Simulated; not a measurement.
# Zr2Zn (I4/mmm): convergence with k mesh

Aim: find how far k mesh must go before the results for Zr2Zn settle, at r2SCAN. This setting moves, with any that are tied to it; all else stays.

Everything below comes from runs of the program. Logs are shortened: lines on timing, memory, paths and dates and some standing lists are left out, and cuts for length are marked.

### Step 1. The structure

It takes space group I4/mmm (No. 139, tetragonal). The conventional cell has a = 3.287 Å, b = 3.287 Å, c = 11.340 Å, α = 90.00°, β = 90.00°, γ = 90.00°. Around Zr (site symmetry 4mm) lie 4 Zn at 2.92 Å and 8 Zr at 3.15 to 3.29 Å. Zn (site symmetry 4/mmm) has 8 Zr at 2.92 Å and 4 Zn at 3.29 Å as nearest neighbours.

The cell comes from a database or a generator and needn't be the stable form of this composition.

### Step 2. With k mesh 4 × 4 × 4

input.yaml

```yaml
crystal:
  lattice:
    - [-1.64365046, 1.64365046, 5.669754]
    - [1.64365046, -1.64365046, 5.669754]
    - [1.64365046, 1.64365046, -5.669754]
  atoms:
    - { symbol: Zr, position: [0.34386213, 0.34386213, 0.0] }
    - { symbol: Zr, position: [0.65613787, 0.65613787, 0.0] }
    - { symbol: Zn, position: [0.0, 0.0, 0.0] }
hamiltonian:
  xc: r2scan
  pseudopotentials: { kind: paw_fr }
magnetization:
  noncollinear: true
  spin_orbit: true
kpoints:
  mp_grid: { grid: [4, 4, 4] }
scf:
  occupations: { method: cold, width: 0.1 }
output:
  forces: true
  stress: true
  eigenvalues: true
```

Potentials or basis: built-in PAW.

Run with:

```console
dft run input.yaml --threads 2 --pin off --max-ram 5632MiB --backend cpu --events-out ev --progress --plain --runs-dir out
```

Output:

```text
Warning: RAYON_NUM_THREADS=2 ignored (pool sized by the plan → 2); use --threads N
basis.fft_grid_basis auto: the FFT boxes are laid along the combinations [[1, 0, 1], [0, 1, 1], [0, 0, 1]] of the cell's own vectors, 3.287, 3.287 and 6.128 Å long. The dense box has 24×24×45 points. Along the cell's own vectors, as sized, it would have 45×45×45, 3.52 times as many. Of the 16 symmetry operations that the crystal satisfies within crystal.symmetry.tolerance (time reversal apart; of a slab, those that keep its plane) the dense box along the cell's own vectors carries 16, and the one as laid loses 12 of those. basis.fft_grid_basis: typed keeps the cell's own vectors: state it where this run's energies or levels are differenced outside the engine with another run's, or held beside a run that keeps those vectors.
Engine: dft, aarch64-unknown-linux-gnu
Pseudopotentials: kind: paw_fr
Pseudopotential: Zr, paw_fr, valence charge 12, recommended cutoff 500 eV (meta_gga), Zr.paw#standard-fr
Pseudopotential: Zn, paw_fr, valence charge 12, recommended cutoff 500 eV (meta_gga), Zn.paw#standard-fr
Functional definition: r2SCAN
  parameter k0 = 0.174
  parameter k1 = 0.065
  parameter a1 = 4.9479
  exchange = r2scan_x(k0 = k0, k1 = k1, a1 = a1)
  correlation = r2scan_c
non-collinear run that drives no moment, with spin-orbit: no starting moment large enough to seed its density (crystal.atoms[].spin), no starting occupations that ask for one, no magnetisation constraint and no magnetic field, so the semilocal B_xc is pinned to zero
Crystal: 3 atoms, lattice volume = 61.269 Å³
Basis set: ecut = 500 eV, 1565 PW (Γ), FFT grids on a1+a3, a2+a3, a3, exchange–correlation on 96×96×180 points (64 copies of the dense FFT grid, shifted against one another)
Bands: 44, of which v1, the nominal top of the filled ones, is band 36 counted from 1 (35 counted from 0)
Symmetry: 16 space group operations + 16 with time reversal
Magnetic group: BNS 139.532 (UNI 1192), of the structure as read, at distance tolerance 3.9e-5 Å
k-points: 13 of 64
Projection manifold: j_resolved (fully-relativistic pseudo-atomic orbitals)
Non-local potential: Zr, projectors of the file, l = 0: 3, l = 1: 4, l = 2: 4, l = 3: 4
Non-local potential: Zn, projectors of the file, l = 0: 2, l = 1: 4, l = 2: 6, l = 3: 2
PAW form: soft (Blöchl's): semilocal exchange-correlation on the pseudo side does not see the compensation charge
PAW frozen core: Zr, regenerated for the run's functional (the file was generated under x = pbe(κ = 0.804, μ = 0.2195149727645171), c = pbe(β = 0.06672455060314922))
PAW frozen core: Zn, regenerated for the run's functional (the file was generated under x = pbe(κ = 0.804, μ = 0.2195149727645171), c = pbe(β = 0.06672455060314922))
PAW one-centre angular grid: Zr, 590 points (default); XC on 224 Gauss nodes
PAW one-centre angular grid: Zn, 590 points (default); XC on 297 of its mesh's 2673 points in the sphere
Initial density: superposition of atomic densities (chi_scale 0.1, normalization cell, long waves kept (reshape's long-wave potential 0.01 eV rms))
Initial wavefunctions: pseudopotential atomic-orbital guess
Functional: x = r2scan, c = r2scan; τ floored in thin density (d = 2e-4 eV/Å³)
SCF iter   1: F=—  HF=-11705.412931 eV  |F-HF|=—  |Δ(HF+E_count)|=         —  Δρ=8.59e-2  dr2=7.95e0  dr2_τ=6.28e-3  dr2_m=0.00e0 (ungated)  ethr=3.10e-3  |M|=0.00e0 ∫|m|=0.00e0 μB  |m|>n=0.0e0 m-floor=0.0e0 τ_xc=0.0e0  β_m=0.30  ⟨swp⟩=7.0  Hψ=1365  notcnv=0
[... 14 lines left out ...]
Magnetization: |M| = 0.0000 μB,  M = (+0.0000, +0.0000, +0.0000) μB
Absolute magnetization: 0.0000 μB (∫|m|)
  site 0: m = (+0.0000, +0.0000, +0.0000) μB, |m| = 0.0000 μB  (R = 1.21 Å)
  site 1: m = (+0.0000, +0.0000, +0.0000) μB, |m| = 0.0000 μB  (R = 1.21 Å)
  site 2: m = (+0.0000, +0.0000, +0.0000) μB, |m| = 0.0000 μB  (R = 1.21 Å)
Free energy (F): -11704.028496 eV
Harris-Foulkes:  -11704.028496 eV  (|F-HF|=1.14e-9)
Internal energy: -11704.024873 eV  (E = F + TS)
E sigma→0 (E₀):  -11704.027288 eV
Entropy (-TS):   -0.003623 eV (-1.208 meV/atom)
Fermi energy:    13.259843 eV
--- Per-component energies (eV) ---
  E_band       = -155.785193
  E_kinetic    = 793.307601
  E_local      = -2857.812632  (includes V_loc(G=0)·N_el)
  E_nonlocal   = 770.078538
  E_hartree    = 1073.866132
  E_xc         = -435.589285
  E_vxc        = -476.418623  (∫ρ·V_xc dr)
  E_paw        = -7772.812591  (= ΣΔE_a)
  E_vpaw       = -560.819858  (= ΣTr[D̂ρ^β])
  E_aug_tail   = -0.000042  (compensation charges beyond the density's cutoff)
  E_vtau       = 28.149822  (kinetic-family band-sum trace: ∫τ·v_τ [+ j·A + Jᵃ·Aᵃ] dr)
  E_ewald      = -3274.562129
  E_core_change = -0.500465  (= ΣΔE_core)
  E_smearing   = -0.003623  (= −TS)
  E_closure    = 0.000000  (closes the sum)
  Σ components = -11704.028496   (vs F -11704.028496, Δ=0.00e0)
--- Forces (eV/Å), atoms counted from 1 ---
  atom   1  Zr     0.00000000    -0.00000000    -0.10606242
  atom   2  Zr     0.00000000    -0.00000000     0.10606242
  atom   3  Zn    -0.00000000     0.00000000    -0.00000000
  max |Σ_I F_I| component: 1.39e-17 eV/Å
--- Stress (GPa, compression-positive) ---
       -0.556491       0.000000      -0.000000
        0.000000      -0.556491       0.000000
        0.000000       0.000000      -2.369567
  P = ⅓ Tr σ = -1.1608 GPa (-11.608 kbar)
--- Band table (eV; the first three rows and the last of 13) ---
  k-point 0: bands = ["-37.3329", "-37.3329", "-37.2048", "-37.2048", "-15.8651", "-15.8651", "-15.5321", "-15.5321", "-14.2421", "-14.2421", "-13.9558", "-13.9558", "-13.7700", "-13.7700", "-13.7262", "-13.7262", "5.5004", "5.5004", "5.6455", "5.6455", "5.7738", "5.7738", "6.0712", "6.0712", "6.0892", "6.0892", "6.1950", "6.1950", "9.8144", "9.8144", "11.5072", "11.5072", "11.8042", "11.8042", "13.4118", "13.4118", "15.0498", "15.0498", "15.1332", "15.1332", "15.4709", "15.4709", "15.6699", "15.6699"]
  k-point 1: bands = ["-37.2653", "-37.2653", "-37.1973", "-37.1973", "-15.8847", "-15.8847", "-15.7219", "-15.7219", "-14.2532", "-14.2532", "-14.1151", "-14.1151", "-13.9804", "-13.9804", "-13.8300", "-13.8300", "5.7248", "5.7248", "5.7385", "5.7385", "6.0621", "6.0621", "6.0822", "6.0822", "6.1000", "6.1000", "7.4623", "7.4623", "11.4675", "11.4675", "11.6281", "11.6281", "12.4599", "12.4599", "12.6606", "12.6606", "13.5785", "13.5785", "14.1055", "14.1055", "14.7187", "14.7187", "14.7617", "14.7617"]
  k-point 2: bands = ["-37.1976", "-37.1976", "-37.1903", "-37.1903", "-15.9097", "-15.9097", "-15.8939", "-15.8939", "-14.2853", "-14.2853", "-14.2777", "-14.2777", "-14.0503", "-14.0503", "-13.9978", "-13.9978", "5.6639", "5.6639", "5.7045", "5.7045", "5.9668", "5.9668", "6.0984", "6.0984", "6.3009", "6.3009", "9.5934", "9.5934", "10.5862", "10.5862", "10.7061", "10.7061", "11.5909", "11.5909", "12.2893", "12.2893", "14.1869", "14.1869", "14.2553", "14.2553", "16.2175", "16.2175", "17.1890", "17.1890"]
  k-point 12: bands = ["-37.3250", "-37.3250", "-37.2129", "-37.2129", "-15.8241", "-15.8241", "-15.5668", "-15.5668", "-14.1745", "-14.1745", "-13.9651", "-13.9651", "-13.8526", "-13.8526", "-13.7162", "-13.7162", "5.6395", "5.6395", "5.6524", "5.6524", "6.0231", "6.0231", "6.0690", "6.0690", "6.1946", "6.1946", "6.4726", "6.4726", "8.3250", "8.3250", "11.4637", "11.4637", "11.5032", "11.5032", "13.5913", "13.5913", "14.2022", "14.2022", "14.2682", "14.2682", "16.2649", "16.2649", "16.7245", "16.7245"]
```

It took 8.6 s on 2 threads of Arm Neoverse V2, shared host; peak memory 0.65 GiB.

What came out:

```yaml
Free_energy: -11704.0285 eV
Pressure: -1.2 GPa
Largest_force: 0.106 eV/Å
Band_gap_on_the_k_mesh: none (metal or under the smearing width)
```

### Step 3. With k mesh 5 × 5 × 5

input.yaml, as its differences from that of step 2:

```diff
@@ -16,3 +16,3 @@
 kpoints:
-  mp_grid: { grid: [4, 4, 4] }
+  mp_grid: { grid: [5, 5, 5] }
 scf:
```

Potentials or basis: built-in PAW.

Run with:

```console
dft run input.yaml --threads 2 --pin off --max-ram 5632MiB --backend cpu --events-out ev --progress --plain --runs-dir out
```

Wall time 13 s (2 threads of Arm Neoverse V2, shared host); peak memory 0.67 GiB.

What came out:

* Free energy: -11704.0523 eV
* Pressure: 0.1 GPa
* Largest force: 0.037 eV/Å
* Band gap on the k mesh: none (metal or under the smearing width)

### Step 4. With k mesh 7 × 7 × 7

input.yaml, as its differences from that of step 3:

```diff
@@ -16,3 +16,3 @@
 kpoints:
-  mp_grid: { grid: [5, 5, 5] }
+  mp_grid: { grid: [7, 7, 7] }
 scf:
```

Run with:

```console
dft run input.yaml --threads 2 --pin off --max-ram 5632MiB --backend cpu --events-out ev --progress --plain --runs-dir out
```

It took 22 s on 2 threads of Arm Neoverse V2, shared host; peak memory 0.75 GiB.

What came out:

```yaml
Free_energy: -11704.0631 eV
Pressure: 0.0 GPa
Largest_force: 0.098 eV/Å
Band_gap_on_the_k_mesh: none (metal or under the smearing width)
```

### Step 5. With k mesh 8 × 8 × 8

input.yaml, as its differences from that of step 4:

```diff
@@ -16,3 +16,3 @@
 kpoints:
-  mp_grid: { grid: [7, 7, 7] }
+  mp_grid: { grid: [8, 8, 8] }
 scf:
```

Run with:

```console
dft run input.yaml --threads 2 --pin off --max-ram 5632MiB --backend cpu --events-out ev --progress --plain --runs-dir out
```

Wall time 29 s (2 threads of Arm Neoverse V2, shared host); peak memory 0.82 GiB.

What came out:

* Free energy: -11704.0625 eV
* Pressure: -0.1 GPa
* Largest force: 0.019 eV/Å
* Band gap on the k mesh: none (metal or under the smearing width)

### Step 6. With k mesh 10 × 10 × 10

input.yaml, as its differences from that of step 5:

```diff
@@ -16,3 +16,3 @@
 kpoints:
-  mp_grid: { grid: [8, 8, 8] }
+  mp_grid: { grid: [10, 10, 10] }
 scf:
```

Potentials or basis: built-in PAW.

Run with:

```console
dft run input.yaml --threads 2 --pin off --max-ram 5632MiB --backend cpu --events-out ev --progress --plain --runs-dir out
```

Wall time 48 s (2 threads of Arm Neoverse V2, shared host); peak memory 0.96 GiB.

It converged, with:

```
Free energy            : -11704.0571 eV
Pressure               : 0.0 GPa
Largest force          : 0.008 eV/Å
Band gap on the k mesh : none (metal or under the smearing width)
```

### Step 7. With k mesh 13 × 13 × 13

input.yaml, as its differences from that of step 6:

```diff
@@ -16,3 +16,3 @@
 kpoints:
-  mp_grid: { grid: [10, 10, 10] }
+  mp_grid: { grid: [13, 13, 13] }
 scf:
```

Run with:

```console
dft run input.yaml --threads 2 --pin off --max-ram 5632MiB --backend cpu --events-out ev --progress --plain --runs-dir out
```

Run time: 91 s. Hardware: 2 threads of Arm Neoverse V2, shared host; peak memory 1.3 GiB.

The run converged. Its results:

| Item | Value |
| --- | --- |
| Free energy | -11704.0580 eV |
| Pressure | -0.1 GPa |
| Largest force | 0.004 eV/Å |
| Band gap on the k mesh | none (metal or under the smearing width) |

### Step 8. With k mesh 16 × 16 × 16

input.yaml, as its differences from that of step 7:

```diff
@@ -16,3 +16,3 @@
 kpoints:
-  mp_grid: { grid: [13, 13, 13] }
+  mp_grid: { grid: [16, 16, 16] }
 scf:
```

Run with:

```console
dft run input.yaml --threads 2 --pin off --max-ram 5632MiB --backend cpu --events-out ev --progress --plain --runs-dir out
```

Wall time 2.7 min (2 threads of Arm Neoverse V2, shared host); peak memory 1.9 GiB.

The run converged. Its results:

```
Free energy            : -11704.0583 eV
Pressure               : -0.1 GPa
Largest force          : 0.008 eV/Å
Band gap on the k mesh : none (metal or under the smearing width)
```

### Step 9. With k mesh 19 × 19 × 19

input.yaml, as its differences from that of step 8:

```diff
@@ -16,3 +16,3 @@
 kpoints:
-  mp_grid: { grid: [16, 16, 16] }
+  mp_grid: { grid: [19, 19, 19] }
 scf:
```

Potentials or basis: built-in PAW.

Run with:

```console
dft run input.yaml --threads 2 --pin off --max-ram 5632MiB --backend cpu --events-out ev --progress --plain --runs-dir out
```

Wall time 4.4 min (2 threads of Arm Neoverse V2, shared host); peak memory 2.6 GiB.

The run converged. Its results:

| Quantity | Value |
| --- | --- |
| Free energy | -11704.0575 eV |
| Pressure | -0.1 GPa |
| Band gap on the k mesh | none (metal or under the smearing width) |

### Step 10. Summary

```
      k mesh  energy less the tightest run, at zero smearing (meV/atom)  pressure (GPa)  largest force (eV/Å)  SCF cycles  CPU time (s)  peak memory (GiB)
   4 × 4 × 4                                                       9.96           -1.16                 0.106           9            17               0.65
   5 × 5 × 5                                                       1.99            0.14                 0.037          10            24               0.67
   7 × 7 × 7                                                      -1.76           -0.03                 0.098          10            43               0.75
   8 × 8 × 8                                                      -1.63           -0.10                 0.019           9            58               0.82
10 × 10 × 10                                                       0.28           -0.05                 0.008           9            96               0.96
13 × 13 × 13                                                      -0.31           -0.10                 0.004           9           180                1.3
16 × 16 × 16                                                      -0.35           -0.08                 0.008           9           320                1.9
19 × 19 × 19                                                       0.00           -0.10                 0.002           9           530                2.6
```

Against the tightest run, the energy stays within 1 meV/atom from 10 × 10 × 10 on; the pressure stays within 0.1 GPa from 7 × 7 × 7 on. Not settled before the last step: the largest force (to 0.005 eV/Å). Meshes of other sizes hit other points, so gaps and Fermi surfaces needn't settle smoothly. The tightest run that finished is the yardstick and may itself not be fully converged.

Caveats: the PAW data sets come from PBE, with cores solved anew for the run's functional, which leaves a small shift of forces and pressure.
